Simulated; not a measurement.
# CsBeSiPb2: a trial structure relaxed, part 2 of 2

Where does this trial cell of CsBeSiPb2 go when cell and atoms are let free?

DFT PBE, scalar-relativistic, plane waves, PAW.

**4. Final relaxation**

The end of the coarse run is made exact in the group found at a tolerance of 0.06 Å and reduced to its primitive cell.

Input file input.yaml:

```yaml
crystal:
  lattice:
    - [5.9773058754, 0.0, 0.0]
    - [0.0, 5.9773058754, 0.0]
    - [0.0, 0.0, 4.3061785186]
  atoms:
    - { symbol: Cs, position: [0.0, 0.0, 0.0] }
    - { symbol: Be, position: [0.5, 0.5, 0.0] }
    - { symbol: Si, position: [0.5, 0.5, 0.5] }
    - { symbol: Pb, position: [0.5, 0.0, 0.5] }
    - { symbol: Pb, position: [0.0, 0.5, 0.5] }
basis:
  ecutwfc: 420
kpoints:
  mp_grid: { grid: [6, 6, 10] }
hamiltonian:
  xc: pbe
scf:
  occupations: { method: gaussian, width: 0.1 }
output:
  forces: true
  stress: true
  eigenvalues: true
  write_density: true
  write_potential: true
  elf: true
  volumetric_format: npy
relax:
  adjacent_minimum: "off"
  f_tol: 0.01
  max_steps: 80
  cell: { stress_tol: 0.05 }
```

On the command line:

```
dft run input.yaml --threads 1 --pin off --max-ram 2048MiB --backend cpu --events-out ev --progress --plain --runs-dir out
```

Log:

```text
Warning: RAYON_NUM_THREADS=1 ignored (pool sized by the plan → 1); use --threads N
Engine: dft, aarch64-unknown-linux-gnu
Pseudopotentials: kind: paw
Pseudopotential: Cs, paw, valence charge 9, recommended cutoff 420 eV (normal), Cs.paw
Pseudopotential: Be, paw, valence charge 2, recommended cutoff 420 eV (normal), Be.paw
Pseudopotential: Si, paw, valence charge 4, recommended cutoff 420 eV (normal), Si.paw
Pseudopotential: Pb, paw, valence charge 14, recommended cutoff 420 eV (normal), Pb.paw
Functional definition: PBE
  parameter kappa = 0.804
  parameter beta = 0.06672455060314922
  exchange = pbe_x(kappa = kappa, mu = beta*pi^2/3)
  correlation = pbe_c(beta = beta)
Crystal: 5 atoms, lattice volume = 153.852 Å³
Basis set: ecut = 420 eV, 3015 PW (Γ), exchange–correlation on 80×80×60 points (8 copies of the dense FFT grid, shifted against one another)
Bands: 27, of which v1, the nominal top of the filled ones, is band 22 counted from 1 (21 counted from 0)
Symmetry: 16 space group operations
Space group: P4/mmm (ITA 123), of the structure as read, at distance tolerance 5.4e-5 Å
k-points: 60 of 360
Non-local potential: Cs, projectors of the file, l = 0: 3, l = 1: 2, l = 2: 2, l = 3: 2
Non-local potential: Be, projectors of the file, l = 0: 2, l = 1: 2, l = 2: 1
Non-local potential: Si, projectors of the file, l = 0: 2, l = 1: 2, l = 2: 2
Non-local potential: Pb, projectors of the file, l = 0: 2, l = 1: 2, l = 2: 2, l = 3: 2
PAW form: soft (Blöchl's): semilocal exchange-correlation on the pseudo side does not see the compensation charge
PAW one-centre angular grid: Cs, 194 points (default); XC on 64 Gauss nodes
PAW one-centre angular grid: Be, 110 points (default); XC on 64 Gauss nodes
PAW one-centre angular grid: Si, 110 points (default); XC on 64 Gauss nodes
PAW one-centre angular grid: Pb, 590 points (default); XC on 64 Gauss nodes
Initial density: superposition of atomic densities (neutral atoms: chi_scale 0, normalization atom), corrected by the library's trained network
Initial wavefunctions: pseudopotential atomic-orbital guess
Functional: x = pbe(κ = 0.804, μ = 0.2195149727645171), c = pbe(β = 0.06672455060314922)
SCF iter   1: F=—  HF=-30209.769043 eV  |F-HF|=—  |Δ(HF+E_count)|=         —  Δρ=1.78e-3  dr2=7.43e-3  ethr=1.77e-3  ⟨swp⟩=8.6  Hψ=8561  notcnv=0
preconditioner: auto → Kerker (q_TF=auto, 2.206 Å⁻¹)  [metal: Δε(μ)=0.010 eV  Ē_g=13.026 eV  σ=0.100 eV  W_gap=0.05  n_scr=30 (ndim 8)  ℏωp=19.2 eV  f_vac=0.000  D(μ)=4.53/eV (n_scr^D=30)]
SCF iter   2: F=—  HF=-30209.766914 eV  |F-HF|=—  |Δ(HF+E_count)|=   2.13e-3  Δρ=1.08e-3  dr2=3.34e-3  ethr=1.73e-5  ⟨swp⟩=2.1  Hψ=3218  notcnv=0
SCF iter   3: F=—  HF=-30209.766380 eV  |F-HF|=—  |Δ(HF+E_count)|=   5.33e-4  Δρ=3.58e-4  dr2=3.81e-4  ethr=7.76e-6  ⟨swp⟩=2.2  Hψ=2165  notcnv=0
SCF iter   4: F=—  HF=-30209.766302 eV  |F-HF|=—  |Δ(HF+E_count)|=   7.82e-5  Δρ=1.73e-4  dr2=8.40e-5  ethr=8.87e-7  ⟨swp⟩=2.4  Hψ=2349  notcnv=0
SCF iter   5: F=—  HF=-30209.766439 eV  |F-HF|=—  |Δ(HF+E_count)|=   1.37e-4  Δρ=4.00e-5  dr2=6.88e-6  ethr=1.95e-7  ⟨swp⟩=2.5  Hψ=2836  notcnv=0
SCF iter   6: F=—  HF=-30209.766439 eV  |F-HF|=—  |Δ(HF+E_count)|=   4.82e-7  Δρ=1.84e-5  dr2=6.18e-7  ethr=1.60e-8  ⟨swp⟩=2.1  Hψ=2360  notcnv=0
SCF iter   7: F=-30209.766439 eV  HF=-30209.766439 eV  |F-HF|=5.38e-9  |Δ(HF+E_count)|=   1.31e-7  Δρ=3.24e-6  dr2=2.86e-8  ethr=2.33e-10  ⟨swp⟩=12.6  Hψ=13217  notcnv=0
SCF 1 converged in 7 iterations: F = -30209.766439 eV  dr2 = 2.86e-8
relax step   1: F+E_penalty+E_count = -30209.76643879 eV  Δ(F+E_penalty+E_count) = +0.000e0 eV  max|allowed force component| = 1.061e-28 eV/Å  Δτ_max = 0.0000 Å  P = +0.492 GPa  Ω = 153.852 Å³  (7 SCF iters, dr2 threshold 1.00e-7 eV, accepted)
Crystal: 5 atoms, lattice volume = 156.528 Å³
Basis set: ecut = 420 eV, 3067 PW (Γ), exchange–correlation on 80×80×60 points (8 copies of the dense FFT grid, shifted against one another)
Initial density: handed on by an earlier stage of this run
Initial wavefunctions: those handed on with the density
iter 1 solved again at ethr=6.90e-6 eV; its pass at ethr=3.10e-3 eV (dr2=2.97e-3 eV) is discarded
SCF iter   1: F=—  HF=-30209.786456 eV  |F-HF|=—  |Δ(HF+E_count)|=         —  Δρ=7.54e-4  dr2=2.80e-3  ethr=6.90e-6  ⟨swp⟩=2.1  Hψ=10403  notcnv=0
preconditioner: auto → Kerker (q_TF=auto, 2.200 Å⁻¹)  [metal: Δε(μ)=0.002 eV  Ē_g=13.009 eV  σ=0.100 eV  W_gap=0.01  n_scr=30 (ndim 8)  ℏωp=19.0 eV  f_vac=0.000  D(μ)=4.79/eV (n_scr^D=38)]
SCF iter   2: F=—  HF=-30209.786026 eV  |F-HF|=—  |Δ(HF+E_count)|=   4.30e-4  Δρ=4.33e-4  dr2=9.37e-4  ethr=6.51e-6  ⟨swp⟩=1.0  Hψ=1626  notcnv=0
SCF iter   3: F=—  HF=-30209.785832 eV  |F-HF|=—  |Δ(HF+E_count)|=   1.94e-4  Δρ=7.74e-5  dr2=3.14e-5  ethr=2.18e-6  ⟨swp⟩=2.0  Hψ=1912  notcnv=0
SCF iter   4: F=—  HF=-30209.786008 eV  |F-HF|=—  |Δ(HF+E_count)|=   1.76e-4  Δρ=2.86e-5  dr2=4.38e-6  ethr=7.31e-8  ⟨swp⟩=2.1  Hψ=2149  notcnv=0
SCF iter   5: F=-30209.786007 eV  HF=-30209.786007 eV  |F-HF|=3.72e-8  |Δ(HF+E_count)|=   9.20e-7  Δρ=7.86e-6  dr2=1.91e-7  ethr=1.16e-9  ⟨swp⟩=9.6  Hψ=13484  notcnv=0
SCF 2 converged in 5 iterations: F = -30209.786007 eV  dr2 = 1.91e-7
relax step   2: F+E_penalty+E_count = -30209.78600709 eV  Δ(F+E_penalty+E_count) = -1.957e-2 eV  max|allowed force component| = 5.274e-29 eV/Å  Δτ_max = 0.0000 Å  P = +0.174 GPa  Ω = 156.528 Å³  energy of the carried Pulay correction = -2.234e-4 eV  (5 SCF iters, dr2 threshold 5.00e-7 eV, accepted)
Crystal: 5 atoms, lattice volume = 159.049 Å³
Basis set: ecut = 420 eV, 3107 PW (Γ), exchange–correlation on 80×80×60 points (8 copies of the dense FFT grid, shifted against one another)
iter 1 solved again at ethr=3.17e-5 eV; its pass at ethr=3.10e-3 eV (dr2=1.36e-2 eV) is discarded
SCF iter   1: F=—  HF=-30209.801410 eV  |F-HF|=—  |Δ(HF+E_count)|=         —  Δρ=1.64e-3  dr2=1.36e-2  ethr=3.17e-5  ⟨swp⟩=2.0  Hψ=10352  notcnv=0
preconditioner: auto → Kerker (q_TF=auto, 2.194 Å⁻¹)  [metal: Δε(μ)=0.042 eV  Ē_g=13.006 eV  σ=0.100 eV  W_gap=0.23  n_scr=30 (ndim 8)  ℏωp=18.9 eV  f_vac=0.000  D(μ)=3.99/eV (n_scr^D=30)]
SCF iter   2: F=—  HF=-30209.798984 eV  |F-HF|=—  |Δ(HF+E_count)|=   2.43e-3  Δρ=9.25e-4  dr2=4.46e-3  ethr=3.16e-5  ⟨swp⟩=1.2  Hψ=1639  notcnv=0
SCF iter   3: F=—  HF=-30209.797856 eV  |F-HF|=—  |Δ(HF+E_count)|=   1.13e-3  Δρ=1.26e-4  dr2=7.54e-5  ethr=1.04e-5  ⟨swp⟩=2.0  Hψ=1985  notcnv=0
SCF iter   4: F=—  HF=-30209.798033 eV  |F-HF|=—  |Δ(HF+E_count)|=   1.77e-4  Δρ=4.39e-5  dr2=1.05e-5  ethr=1.75e-7  ⟨swp⟩=2.0  Hψ=2663  notcnv=0
SCF iter   5: F=—  HF=-30209.798030 eV  |F-HF|=—  |Δ(HF+E_count)|=   2.37e-6  Δρ=1.41e-5  dr2=1.04e-6  ethr=2.44e-8  ⟨swp⟩=2.1  Hψ=2173  notcnv=0
SCF iter   6: F=-30209.798030 eV  HF=-30209.798030 eV  |F-HF|=5.89e-10  |Δ(HF+E_count)|=   2.00e-7  Δρ=4.27e-6  dr2=4.48e-8  ethr=1.16e-9  ⟨swp⟩=11.5  Hψ=12919  notcnv=0
SCF 3 converged in 6 iterations: F = -30209.798030 eV  dr2 = 4.48e-8
  Residual-converged pass: ⟨swp⟩=1.1  Hψ=1864  notcnv=0  max |occ|·‖R‖ = 7.1e-9 eV (tolerance 1.0e-8 eV)  dr2=4.48e-8  dr2_onsite=1.08e-9  max |Δocc| = 2.5e-10
relax step   3: F+E_penalty+E_count = -30209.79803007 eV  Δ(F+E_penalty+E_count) = -1.202e-2 eV  max|allowed force component| = 5.274e-29 eV/Å  Δτ_max = 0.0000 Å  P = +0.102 GPa  Ω = 159.049 Å³  energy of the carried Pulay correction = -4.282e-4 eV  (6 SCF iters, dr2 threshold 5.00e-7 eV, accepted)
Crystal: 5 atoms, lattice volume = 159.685 Å³
Basis set: ecut = 420 eV, 3115 PW (Γ), exchange–correlation on 80×80×60 points (8 copies of the dense FFT grid, shifted against one another)
iter 1 solved again at ethr=6.94e-7 eV; its pass at ethr=3.10e-3 eV (dr2=2.98e-4 eV) is discarded
SCF iter   1: F=—  HF=-30209.798043 eV  |F-HF|=—  |Δ(HF+E_count)|=         —  Δρ=2.47e-4  dr2=3.18e-4  ethr=6.94e-7  ⟨swp⟩=2.9  Hψ=8851  notcnv=0
preconditioner: auto → Kerker (q_TF=auto, 2.192 Å⁻¹)  [metal: Δε(μ)=0.009 eV  Ē_g=13.009 eV  σ=0.100 eV  W_gap=0.05  n_scr=30 (ndim 8)  ℏωp=18.8 eV  f_vac=0.000  D(μ)=4.23/eV (n_scr^D=30)]
SCF iter   2: F=—  HF=-30209.797980 eV  |F-HF|=—  |Δ(HF+E_count)|=   6.30e-5  Δρ=1.34e-4  dr2=8.80e-5  ethr=6.94e-7  ⟨swp⟩=1.7  Hψ=1702  notcnv=0
SCF iter   3: F=—  HF=-30209.798155 eV  |F-HF|=—  |Δ(HF+E_count)|=   1.76e-4  Δρ=1.96e-5  dr2=1.55e-6  ethr=2.05e-7  ⟨swp⟩=2.0  Hψ=2650  notcnv=0
SCF iter   4: F=—  HF=-30209.798153 eV  |F-HF|=—  |Δ(HF+E_count)|=   2.74e-6  Δρ=6.78e-6  dr2=2.29e-7  ethr=3.61e-9  ⟨swp⟩=2.0  Hψ=2382  notcnv=0
SCF iter   5: F=-30209.798153 eV  HF=-30209.798153 eV  |F-HF|=1.83e-8  |Δ(HF+E_count)|=   9.63e-9  Δρ=2.62e-6  dr2=4.43e-8  ethr=1.86e-10  ⟨swp⟩=9.6  Hψ=11129  notcnv=0
SCF 4 converged in 5 iterations: F = -30209.798153 eV  dr2 = 4.43e-8
relax step   4: F+E_penalty+E_count = -30209.79815270 eV  Δ(F+E_penalty+E_count) = -1.226e-4 eV  max|allowed force component| = 5.760e-28 eV/Å  Δτ_max = 0.0000 Å  P = -0.030 GPa  Ω = 159.685 Å³  energy of the carried Pulay correction = -4.806e-4 eV  (5 SCF iters, dr2 threshold 7.99e-8 eV, accepted)
Crystal: 5 atoms, lattice volume = 159.539 Å³
iter 1 solved again at ethr=3.80e-8 eV; its pass at ethr=3.10e-3 eV (dr2=1.63e-5 eV) is discarded
SCF iter   1: F=—  HF=-30209.797984 eV  |F-HF|=—  |Δ(HF+E_count)|=         —  Δρ=5.71e-5  dr2=1.73e-5  ethr=3.80e-8  ⟨swp⟩=2.9  Hψ=8852  notcnv=0
preconditioner: auto → Kerker (q_TF=auto, 2.193 Å⁻¹)  [metal: Δε(μ)=0.009 eV  Ē_g=13.005 eV  σ=0.100 eV  W_gap=0.05  n_scr=30 (ndim 8)  ℏωp=18.8 eV  f_vac=0.000  D(μ)=4.19/eV (n_scr^D=30)]
SCF iter   2: F=—  HF=-30209.798184 eV  |F-HF|=—  |Δ(HF+E_count)|=   2.01e-4  Δρ=3.12e-5  dr2=4.91e-6  ethr=3.80e-8  ⟨swp⟩=1.9  Hψ=1785  notcnv=0
SCF iter   3: F=—  HF=-30209.798182 eV  |F-HF|=—  |Δ(HF+E_count)|=   2.32e-6  Δρ=4.10e-6  dr2=5.33e-8  ethr=1.14e-8  ⟨swp⟩=2.0  Hψ=2635  notcnv=0
SCF iter   4: F=-30209.798182 eV  HF=-30209.798182 eV  |F-HF|=1.59e-9  |Δ(HF+E_count)|=   1.51e-8  Δρ=1.31e-6  dr2=6.12e-9  ethr=1.66e-11  ⟨swp⟩=9.1  Hψ=10810  notcnv=0
SCF 5 converged in 4 iterations: F = -30209.798182 eV  dr2 = 6.12e-9
relax step   5: F+E_penalty+E_count = -30209.79818188 eV  Δ(F+E_penalty+E_count) = -2.918e-5 eV  max|allowed force component| = 2.430e-28 eV/Å  Δτ_max = 0.0000 Å  P = -0.000 GPa  Ω = 159.539 Å³  energy of the carried Pulay correction = -4.686e-4 eV  (4 SCF iters, dr2 threshold 7.15e-9 eV, accepted)
Basis set: ecut = 420 eV, 3107 PW (Γ), exchange–correlation on 90×90×60 points (8 copies of the dense FFT grid, shifted against one another)
Initial wavefunctions: pseudopotential atomic-orbital guess (no wavefunctions were taken with the density)
iter 1 solved again at ethr=9.26e-7 eV; its pass at ethr=3.10e-3 eV (dr2=3.98e-4 eV) is discarded
SCF iter   1: F=—  HF=-30209.798681 eV  |F-HF|=—  |Δ(HF+E_count)|=         —  Δρ=4.42e-5  dr2=5.10e-7  ethr=9.26e-7  ⟨swp⟩=3.0  Hψ=13202  notcnv=0
eigensolver tolerance schedule: the retry pair's looser diagonalisation over-reported the residual by 779.84 of it (diagonalisation noise at 0.30 of the residual, at the tolerance the schedule requests for it); recorded, not acted on — ethr = c·dr2/N_el stays at c = 1.0e-1
preconditioner: auto → Kerker (q_TF=auto, 2.193 Å⁻¹)  [metal: Δε(μ)=0.009 eV  Ē_g=13.006 eV  σ=0.100 eV  W_gap=0.05  n_scr=30 (ndim 8)  ℏωp=18.8 eV  f_vac=0.000  D(μ)=4.20/eV (n_scr^D=30)]
SCF iter   2: F=—  HF=-30209.798719 eV  |F-HF|=—  |Δ(HF+E_count)|=   3.76e-5  Δρ=2.25e-5  dr2=1.16e-7  ethr=1.19e-9  ⟨swp⟩=2.4  Hψ=2973  notcnv=0
SCF iter   3: F=—  HF=-30209.798721 eV  |F-HF|=—  |Δ(HF+E_count)|=   2.06e-6  Δρ=3.29e-6  dr2=4.13e-9  ethr=2.70e-10  ⟨swp⟩=2.0  Hψ=2779  notcnv=0
SCF iter   4: F=—  HF=-30209.798721 eV  |F-HF|=—  |Δ(HF+E_count)|=   3.01e-8  Δρ=2.72e-7  dr2=2.27e-10  ethr=9.61e-12  ⟨swp⟩=2.1  Hψ=2842  notcnv=0
SCF iter   5: F=-30209.798721 eV  HF=-30209.798721 eV  |F-HF|=3.64e-12  |Δ(HF+E_count)|=  6.91e-11  Δρ=1.11e-7  dr2=4.95e-11  ethr=1.00e-12  ⟨swp⟩=7.8  Hψ=9189  notcnv=0
SCF 6 converged in 5 iterations: F = -30209.798721 eV  dr2 = 4.95e-11
relax step   6: F+E_penalty+E_count = -30209.79872089 eV  Δ(F+E_penalty+E_count) = -5.390e-4 eV  max|allowed force component| = 1.616e-28 eV/Å  Δτ_max = 0.0000 Å  P = +0.001 GPa  Ω = 159.539 Å³  stress off target by 2.31e-3 GPa  SCF on the basis re-selected at this cell (its energy is not comparable with the rows above)  (5 SCF iters)
basis re-selected at this cell: Δ(F+E_penalty+E_count) = -5.390e-4 eV, ΔP = +0.001 GPa vs the last step (what re-selecting the basis moved, of the pressure what is left beyond the Pulay correction that the steps carried, after the strain that the cell walked since its last selection, with what the two solves' SCF thresholds leave and, on support functions, any second-order correction that the steps lacked; it is no measure of the basis error at this ecutwfc). The dense FFT grid was sized anew with the basis: this SCF ran on 45×45×30 points, the steps before it on 40×40×30, so part of this shift can come from that change (see relax.cell in the input reference). This SCF's stress stands 2.31e-3 GPa from its target on what of the cell is left free (relax.cell.stress_tol is 5.00e-2 GPa) and its largest allowed force component is 1.62e-28 eV/Å (relax.f_tol is 1.00e-2 eV/Å): within both
SCF converged after 5 iterations
Free energy (F): -30209.798721 eV
Harris-Foulkes:  -30209.798721 eV  (|F-HF|=3.64e-12)
Internal energy: -30209.777740 eV  (E = F + TS)
E sigma→0 (E₀):  -30209.788230 eV
Entropy (-TS):   -0.020981 eV (-4.196 meV/atom)
Fermi energy:    6.802008 eV
--- Per-component energies (eV) ---
  E_band       = -209.046122
  E_kinetic    = 774.735288
  E_local      = -2901.354235  (includes V_loc(G=0)·N_el)
  E_nonlocal   = 760.399124
  E_hartree    = 1152.699553
  E_xc         = -686.926579
  E_vxc        = -453.853372  (∫ρ·V_xc dr)
  E_paw        = -26450.206037  (= ΣΔE_a)
  E_vpaw       = -694.372072  (= ΣTr[D̂ρ^β])
  E_aug_tail   = 0.000103  (compensation charges beyond the density's cutoff)
  E_ewald      = -2859.124956
  E_smearing   = -0.020981  (= −TS)
  E_closure    = 0.000000  (closes the sum)
  Σ components = -30209.798721   (vs F -30209.798721, Δ=0.00e0)
--- Forces (eV/Å), atoms counted from 1 ---
  atom   1  Cs     0.00000000     0.00000000     0.00000000
  atom   2  Be     0.00000000     0.00000000     0.00000000
  atom   3  Si    -0.00000000    -0.00000000     0.00000000
  atom   4  Pb    -0.00000000     0.00000000     0.00000000
  atom   5  Pb     0.00000000    -0.00000000     0.00000000
  max |Σ_I F_I| component: 2.02e-28 eV/Å
--- Stress (GPa, compression-positive) ---
        0.002314       0.000000       0.000000
        0.000000       0.002314       0.000000
        0.000000       0.000000      -0.000548
  P = ⅓ Tr σ = 0.0014 GPa (0.014 kbar)
--- Band table (eV; the first three rows and the last of 60) ---
  k-point 0: bands = ["-15.3994", "-10.1679", "-10.1561", "-10.1561", "-10.1544", "-10.1499", "-10.1352", "-10.1204", "-10.0893", "-10.0893", "-10.0815", "-3.0159", "-2.4353", "-2.4353", "-2.0155", "-1.2833", "0.7522", "3.5994", "3.5994", "4.4517", "7.8880", "7.8880", "8.2858", "9.2557", "9.4582", "9.4607", "9.5138"]
  k-point 1: bands = ["-15.3934", "-10.1664", "-10.1579", "-10.1579", "-10.1527", "-10.1474", "-10.1350", "-10.1187", "-10.0906", "-10.0906", "-10.0815", "-3.0315", "-2.4159", "-2.4159", "-2.0328", "-1.2410", "0.8019", "3.6472", "3.6472", "4.1661", "7.7566", "7.7566", "8.2493", "8.7613", "9.3421", "9.5291", "9.6906"]
  k-point 2: bands = ["-15.3777", "-10.1653", "-10.1625", "-10.1625", "-10.1456", "-10.1421", "-10.1346", "-10.1129", "-10.0938", "-10.0938", "-10.0813", "-3.0985", "-2.3642", "-2.3642", "-2.0327", "-1.1240", "0.9309", "3.5378", "3.7788", "3.7788", "7.4537", "7.4537", "7.5960", "7.7013", "9.7407", "9.8079", "9.8079"]
  k-point 59: bands = ["-15.3378", "-10.1640", "-10.1636", "-10.1475", "-10.1475", "-10.1218", "-10.1218", "-10.1106", "-10.0960", "-10.0893", "-10.0893", "-2.8399", "-2.3291", "-2.3291", "-1.3652", "-1.3652", "-1.0124", "2.7091", "5.4707", "5.4707", "6.5248", "8.0215", "8.0215", "8.3026", "8.5639", "8.9809", "10.1657"]
--- Relaxed structure (5 steps of the walk, 5 accepted, 1 SCFs on fresh bases) ---
  F+E_penalty+E_count = -30209.79872089 eV   max|allowed force component| = 1.616e-28 eV/Å   (the final SCF, on the basis selected at the relaxed cell)
  cell:  # Å, volume = 159.5392 Å³
    - [6.142419198804663, 2.0409635142915883e-33, 0.0]
    - [2.1483826466227245e-33, 6.142419198804663, 0.0]
    - [0.0, 0.0, 4.228520066585375]
  atoms:
    - { symbol: Cs, position: [3.226674082327338e-36, 1.1800024992416314e-37, 0.0] }
    - { symbol: Be, position: [0.49999999999999994, 0.49999999999999994, 0.0] }
    - { symbol: Si, position: [0.49999999999999994, 0.49999999999999994, 0.4999999999999999] }
    - { symbol: Pb, position: [0.49999999999999994, -6.68637514889097e-37, 0.4999999999999999] }
    - { symbol: Pb, position: [-5.4897439698552765e-37, 0.49999999999999994, 0.4999999999999999] }
```

It took 1.8 min on 1 thread of Arm Neoverse V1, shared host; peak memory 0.54 GiB.

Step by step:

| step | energy from step 1 (eV/cell) | largest force component (eV/Å) | pressure (GPa) | volume (Å³) |
| --- | --- | --- | --- | --- |
| 1 | 0.0000 | 0.0000 | 0.49 | 153.85 |
| 2 | -0.0196 | 0.0000 | 0.17 | 156.53 |
| 3 | -0.0316 | 0.0000 | 0.10 | 159.05 |
| 4 | -0.0317 | 0.0000 | -0.03 | 159.68 |
| 5 | -0.0317 | 0.0000 | 0.00 | 159.54 |
| 6 | -0.0323 | 0.0000 | 0.00 | 159.54 |

Step 1 is the start. Step 6 repeats the geometry before it on a plane-wave basis chosen anew for that cell, so its energy need not be comparable with the rows above.

|  | before | after | change |
| --- | --- | --- | --- |
| a (Å) | 5.977 | 6.142 | +2.8 % |
| b (Å) | 5.977 | 6.142 | +2.8 % |
| c (Å) | 4.306 | 4.229 | -1.8 % |
| volume (Å³/atom) | 30.77 | 31.91 | +3.7 % |
| shortest distance (Å) | 2.153 | 2.114 | -1.8 % |
| space group (0.01 Å) | P4/mmm | P4/mmm | same |

Forces and stress were held to the start's 16 operations: a distortion of lower symmetry was not tested.

Density in a lattice plane of the grid's cell (edges 6.14 and 4.23 Å, at 0.500 of the third edge), which holds Be and Si and Pb.

Ten even steps from ' ' (0.04 e/Å³) to '@' (9.97 e/Å³):
```
                                                
                                                
                                                
                                                
--::..                                      ..::
##++--..                                  ..--++
@@##==..                                  ..==##
##++--..                                  ..--++
--::..                                      ..::
                                                
                                                
                                                
                                                
                                                
```
Columns run along the first of these edges and rows up along the second, over one cell in 24 and 14 even steps from the bottom left corner. Atoms in the plane (fractional): Be at (0.50, 0.00), Si at (0.50, 0.50), Pb at (1.00, 0.50).

ELF in the same plane.

Values, 8 rows by 12 columns:
```
0.37 0.32 0.20 0.23 0.55 0.68 0.63 0.68 0.55 0.23 0.20 0.32
0.40 0.38 0.29 0.26 0.68 0.91 0.94 0.91 0.68 0.26 0.29 0.38
0.16 0.35 0.34 0.30 0.67 0.73 0.63 0.73 0.67 0.30 0.34 0.35
0.00 0.15 0.38 0.33 0.65 0.36 0.51 0.36 0.65 0.33 0.38 0.15
0.16 0.35 0.34 0.30 0.67 0.73 0.63 0.73 0.67 0.30 0.34 0.35
0.40 0.38 0.29 0.26 0.68 0.91 0.94 0.91 0.68 0.26 0.29 0.38
0.37 0.32 0.20 0.23 0.55 0.68 0.63 0.68 0.55 0.23 0.20 0.32
0.28 0.24 0.16 0.20 0.30 0.04 0.01 0.04 0.30 0.20 0.16 0.24
```
Columns run along the first of these edges and rows up along the second, over one cell in 12 and 8 even steps from the bottom left corner. Atoms in the plane (fractional): Be at (0.50, 0.00), Si at (0.50, 0.50), Pb at (1.00, 0.50).

Both are smooth fields of the valence electrons: close to the nuclei they are not physical.

Maxima of ELF outside the ion cores: 0.94 on the Be–Si line, 1.0 Å from Be.

**5. What came out**

The summary covers parts 1 to 2. Changes of volume or cell count from the first structure of part 1.

| quantity | value |
| --- | --- |
| symmetry at the end (tolerance 0.05 Å) | space group P4/mmm (No. 123) |
| conventional cell | a = 6.142 Å, b = 6.142 Å, c = 4.229 Å, α = 90.00°, β = 90.00°, γ = 90.00° |
| volume | 31.91 Å³/atom |
| energy over the elements | +0.47 eV/atom |
| gap on the mesh | none (metal) |

What this shows: The space group P4/mmm (No. 123) is kept, and the volume per atom grows by 35.5 % from the first guess. With a positive formation energy it can't be a ground state. No finished test with a distortion of lower symmetry is shown, so the end may be a saddle point. Spin-orbit coupling is left out for Pb.
